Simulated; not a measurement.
# HfO2: how well frozen cores do, part 2 of 2

Does the method matter for HfO2? The same cell, functional and mesh are run with all-electron LAPW, PAW on the default files and datasets made for this crystal.

DFT LDA; a database cell (COD). «Crystal datasets» are all-electron PAW datasets made for this crystal.

## 4. Datasets made for this crystal

Contents of input.yaml:

```yaml
crystal:
  lattice:
    - [0.0, 2.5575, 2.5575]
    - [2.5575, 0.0, 2.5575]
    - [2.5575, 2.5575, 0.0]
  atoms:
    - { symbol: Hf, position: [0.0, 0.0, 0.0] }
    - { symbol: O, position: [0.25, 0.25, 0.25] }
    - { symbol: O, position: [0.75, 0.75, 0.75] }
kpoints:
  mp_grid: { grid: [8, 8, 8] }
  band_path:
    path:
      - [0.0, 0.0, 0.0]
      - [0.5, 0.0, 0.5]
      - [0.625, 0.25, 0.625]
      - [0.375, 0.375, 0.75]
      - [0.0, 0.0, 0.0]
      - [0.5, 0.5, 0.5]
      - [0.5, 0.25, 0.75]
      - [0.5, 0.0, 0.5]
    npoints: 8
scf:
  occupations: { method: fermi_dirac, width: 0.01 }
hamiltonian:
  xc: lda
  pseudopotentials: { kind: all_electron, datasets: crystal }
output:
  forces: true
  stress: true
  eigenvalues: true
  efg: { contact_densities: true }
```

The run is started by

```console
$ dft run input.yaml --threads 1 --pin off --max-ram 4096MiB --backend cpu --events-out ev --progress --plain --runs-dir out
```

The program printed:

```text
hamiltonian.pseudopotentials.datasets: crystal makes datasets for this crystal and solves the spheres of its atoms anew in each pass: cutoff 440.0 eV, the density's 1760.0 eV; for an error of 0.50 meV an atom under PBE, 1.5 meV for the cell; an energy difference from a run of another recipe may be off by several times the error for the cell, under r2SCAN by more, where some 0.1 meV an atom stays at smaller errors; O in spheres of 0.931 Å, 6 of its electrons in bands; Hf in spheres of 1.275 Å, 26 of its electrons in bands
Hf: output.efg is read without spin–orbit coupling, which moves field gradients at and beside such atoms by some per cent and up to a factor of two; PAW files take it under magnetization.noncollinear and magnetization.spin_orbit
Engine: dft
Pseudopotentials: kind: all_electron
Pseudopotential: Hf, paw, valence charge 26, recommended cutoff 440 eV (normal), Koelling and Harmon's equation, gaussian nucleus
Pseudopotential: O, paw, valence charge 6, recommended cutoff 440 eV (normal), Koelling and Harmon's equation, gaussian nucleus
Functional definition: SPW92
  exchange = slater_x
  correlation = pw_c
Crystal: 3 atoms, lattice volume = 33.456 Å³
Basis set: ecut = 440 eV, 725 PW (Γ)
Bands: 23, of which v1, the nominal top of the filled ones, is band 19 counted from 1 (18 counted from 0)
Symmetry: 48 space group operations
Space group: Fm-3m (ITA 225), of the structure as read, at distance tolerance 3.2e-5 Å
k-points: 29 of 512
Non-local potential: Hf, projectors of the file, l = 0: 2, l = 1: 2, l = 2: 1, l = 3: 2
Non-local potential: O, projectors of the file, l = 0: 1, l = 1: 2
PAW form: soft (Blöchl's): semilocal exchange-correlation on the pseudo side does not see the compensation charge
PAW one-centre angular grid: Hf, 590 points (default); XC on its mesh's 1799 points in the sphere
PAW one-centre angular grid: O, 110 points (default); XC on its mesh's 1921 points in the sphere
Initial density: superposition of atomic densities (neutral atoms: chi_scale 0, normalization atom)
Initial wavefunctions: pseudopotential atomic-orbital guess
Functional: x = slater, c = lda
iter 1 solved again at ethr=3.55e-2 eV; its pass at ethr=1.00e-1 eV (dr2=1.35e1 eV) is discarded
SCF iter   1: F=—  HF=-414087.714291 eV  |F-HF|=—  |Δ(HF+E_count)|=         —  Δρ=1.95e-1  dr2=1.33e1  ethr=3.55e-2  ⟨swp⟩=2.0  Hψ=3178  notcnv=0
preconditioner: auto → none  [insulator: Δε(μ)=6.613 eV  Ē_g=18.388 eV  σ=0.010 eV  W_gap=1.00  n_scr=14 (ndim 8)  ℏωp=38.5 eV  f_vac=0.000  D(μ)=0.00/eV (n_scr^D=0)  ε∞_Penn≈5.4]
SCF iter   2: F=—  HF=-414085.336314 eV  |F-HF|=—  |Δ(HF+E_count)|=    2.38e0  Δρ=1.57e-1  dr2=5.60e0  ethr=3.50e-2  ⟨swp⟩=4.0  Hψ=1787  notcnv=0
iter 3 solved again at ethr=5.56e-4 eV; its pass at ethr=1.47e-2 eV (dr2=2.11e-1 eV) is discarded
SCF iter   3: F=—  HF=-414083.976439 eV  |F-HF|=—  |Δ(HF+E_count)|=    1.36e0  Δρ=2.56e-2  dr2=2.12e-1  ethr=5.56e-4  ⟨swp⟩=2.2  Hψ=3038  notcnv=0  defer=1
SCF iter   4: F=—  HF=-414083.933647 eV  |F-HF|=—  |Δ(HF+E_count)|=   4.28e-2  Δρ=1.05e-2  dr2=3.84e-2  ethr=5.56e-4  ⟨swp⟩=3.3  Hψ=1691  notcnv=0
SCF iter   5: F=—  HF=-414083.917829 eV  |F-HF|=—  |Δ(HF+E_count)|=   1.58e-2  Δρ=3.80e-3  dr2=6.74e-3  ethr=1.01e-4  ⟨swp⟩=3.2  Hψ=1920  notcnv=0
SCF iter   6: F=—  HF=-414083.918218 eV  |F-HF|=—  |Δ(HF+E_count)|=   3.89e-4  Δρ=2.68e-3  dr2=3.35e-3  ethr=1.77e-5  ⟨swp⟩=4.0  Hψ=1812  notcnv=0
SCF iter   7: F=—  HF=-414083.917306 eV  |F-HF|=—  |Δ(HF+E_count)|=   9.11e-4  Δρ=6.92e-4  dr2=2.32e-4  ethr=8.82e-6  ⟨swp⟩=3.9  Hψ=1908  notcnv=0  defer=1
SCF iter   8: F=—  HF=-414083.917235 eV  |F-HF|=—  |Δ(HF+E_count)|=   7.10e-5  Δρ=3.41e-5  dr2=1.08e-7  ethr=6.12e-7  ⟨swp⟩=3.2  Hψ=1411  notcnv=0
SCF iter   9: F=—  HF=-414083.917239 eV  |F-HF|=—  |Δ(HF+E_count)|=   3.55e-6  Δρ=3.46e-5  dr2=4.84e-7  ethr=2.85e-10  ⟨swp⟩=4.8  Hψ=1996  notcnv=0
SCF iter  10: F=-414083.917239 eV  HF=-414083.917239 eV  |F-HF|=5.15e-8  |Δ(HF+E_count)|=   1.31e-7  Δρ=1.01e-5  dr2=4.55e-8  ethr=2.85e-10  ⟨swp⟩=4.0  Hψ=1524  notcnv=0
SCF 1 converged in 10 iterations: F = -414083.917238 eV  dr2 = 4.55e-8
  Residual-converged pass: ⟨swp⟩=3.0  Hψ=1293  notcnv=0  max |occ|·‖R‖ = 6.2e-6 eV (tolerance 6.5e-6 eV)  dr2=4.50e-8  dr2_onsite=4.18e-8  max |Δocc| = 0.0e0
NSCF: frozen V_eff on 57 k-points
SCF converged after 10 iterations
Free energy (F): -414083.917238 eV
Harris-Foulkes:  -414083.917238 eV  (|F-HF|=5.15e-8)
Internal energy: -414083.917238 eV  (E = F + TS)
E sigma→0 (E₀):  -414083.917238 eV
Past the cutoff: the bands carry plane waves up to 1.75 times it, of which those up to 1.5 times it add -0.000238 eV an atom, each by itself; the spheres take 0.000179 eV an atom off the energy for waves past 1.75 times it
By the cutoff:   a pressure is off by up to 0.007 GPa (1.2 times the spheres' own share and the shells' term, over an atom's volume, and 0.004 GPa: a bound that held against runs at twice the plane waves)
Past the cutoffs: a stress includes 0.0012 GPa for waves and charges beyond them, in addition to the slope of what the spheres take
In the spheres:  the bands' charges fall short by 8.0e-7 e at most (sound up to 1e-3)
Fermi energy:    17.122998 eV
--- Per-component energies (eV) ---
  The terms above E_closure are by the made datasets' own strengths, without shells solved beside the bands.
--- Forces (eV/Å), atoms counted from 1 ---
  atom   1  Hf    -0.00000000     0.00000000     0.00000000
  atom   2  O     -0.00000000    -0.00000000    -0.00000000
  atom   3  O      0.00000000     0.00000000    -0.00000000
  max |Σ_I F_I| component: 2.31e-18 eV/Å
--- Stress (GPa, compression-positive) ---
      -16.469371      -0.000000       0.000000
        0.000000     -16.469371      -0.000000
       -0.000000       0.000000     -16.469371
  P = ⅓ Tr σ = -16.4694 GPa (-164.694 kbar)
--- PAW observables at the nuclei: V_zz in 10²¹ V/m², potentials from the cell's mean, atoms counted from 1 ---
  atom   1  Hf V_zz =    +0.000000   η = 0.0000   by run symmetry: forbidden
            electrostatic potential = -14174.139362 V   contact ρ = 7496501.520262 e/Å³
  atom   2  O  V_zz =    +0.000000   η = 0.0000   by run symmetry: forbidden
            electrostatic potential = -628.720746 V   contact ρ = 2124.732872 e/Å³
  atom   3  O  V_zz =    +0.000000   η = 0.0000   by run symmetry: forbidden
            electrostatic potential = -628.720746 V   contact ρ = 2124.732872 e/Å³
--- Band table (eV; the first three rows and the last of 29) ---
  k-point 0: bands = ["-45.7110", "-14.2522", "-14.2522", "-14.2522", "-2.9943", "-0.1455", "4.3033", "4.3033", "4.3033", "4.3646", "4.3646", "4.3646", "4.5767", "10.0829", "10.0829", "10.0829", "14.7617", "14.7617", "14.7617", "18.9968"]
  k-point 1: bands = ["-45.7092", "-14.3137", "-14.2591", "-14.2591", "-2.7949", "-0.2856", "4.3063", "4.3063", "4.3069", "4.3594", "4.3594", "4.3647", "4.5309", "10.2329", "10.2329", "10.5029", "14.2949", "14.4741", "14.4741", "19.2815"]
  k-point 2: bands = ["-45.7048", "-14.4570", "-14.2755", "-14.2755", "-2.3180", "-0.5778", "4.3122", "4.3122", "4.3184", "4.3492", "4.3492", "4.3651", "4.4497", "10.5996", "10.5996", "11.4662", "13.3757", "13.9545", "13.9545", "19.7026"]
  k-point 28: bands = ["-45.6946", "-14.5211", "-14.5211", "-14.3690", "-1.0820", "-1.0820", "4.3284", "4.3304", "4.3326", "4.3353", "4.3353", "4.3567", "4.3567", "10.1035", "10.3124", "12.8115", "12.8115", "13.9481", "15.1706", "19.9155"]
```

Run time: 22 s. Hardware: 1 thread of Arm Neoverse V1, shared host; peak memory 0.51 GiB.

This run gives: pressure -16.47 GPa; gap 3.50 eV, direct at X.

```tsv
atom	contact density (e/Å³)
Hf1	7496502
O2	2124.733
```

## 5. Side by side

Highest filled and lowest empty level at the labelled points (eV from each run's valence-band top):

```tsv
point	LAPW top	LAPW bottom	PAW top	PAW bottom	crystal datasets top	crystal datasets bottom
Γ	-0.61	3.62	-0.61	3.63	-0.61	3.62
X	0.00	3.50	0.00	3.50	0.00	3.50
U	-0.33	4.05	-0.33	4.05	-0.33	4.05
K	-0.33	4.05	-0.33	4.05	-0.33	4.05
Γ	-0.61	3.62	-0.61	3.63	-0.61	3.62
L	-1.82	4.33	-1.82	4.33	-1.82	4.33
W	-0.20	4.54	-0.20	4.54	-0.20	4.54
X	0.00	3.50	0.00	3.50	0.00	3.50
```

| method | pressure (GPa) | gap (eV) | SCF cycles, by the record's count |
| --- | --- | --- | --- |
| LAPW | -16.47 | 3.50 | 9 |
| PAW | -16.55 | 3.50 | 7 |
| crystal datasets | -16.47 | 3.50 | 10 |

## 6. Outcome

This closing draws on all 2 parts.

```
           quantity                                                 value
           pressure  LAPW -16.47, PAW -16.55, crystal datasets -16.47 GPa
         gap (LAPW)                                  3.50 eV, direct at X
Bader charges (PAW)                                 Hf1 +2.64, O2 -1.32 e
  highest ELF (PAW)                                   0.84, 0.65 Å from O
```

In words: At this geometry the cell is under tension of 16.5 GPa, so it would shrink if let go. A gap opens: 3.50 eV, direct at X. Spin-orbit coupling is left out, though the cell holds Hf; it can shift such gaps by tenths of an eV. The top eV of the valence band is mostly O 2p (94 % of the projected weight). The projection holds only the free atom's occupied shells (Hf 6s, Hf 5d, O 2s, O 2p in this range). In pressure, PAW differs from LAPW by -0.08 GPa and less than 0.01 eV in the gap. LAPW took about 1.9 times as long as PAW (36 s against 18 s, on a shared host and with the outputs that each input asks for).

The gaps are Kohn-Sham values of a semilocal functional, not quasiparticle or optical gaps. Such gaps usually fall short of the measured ones.
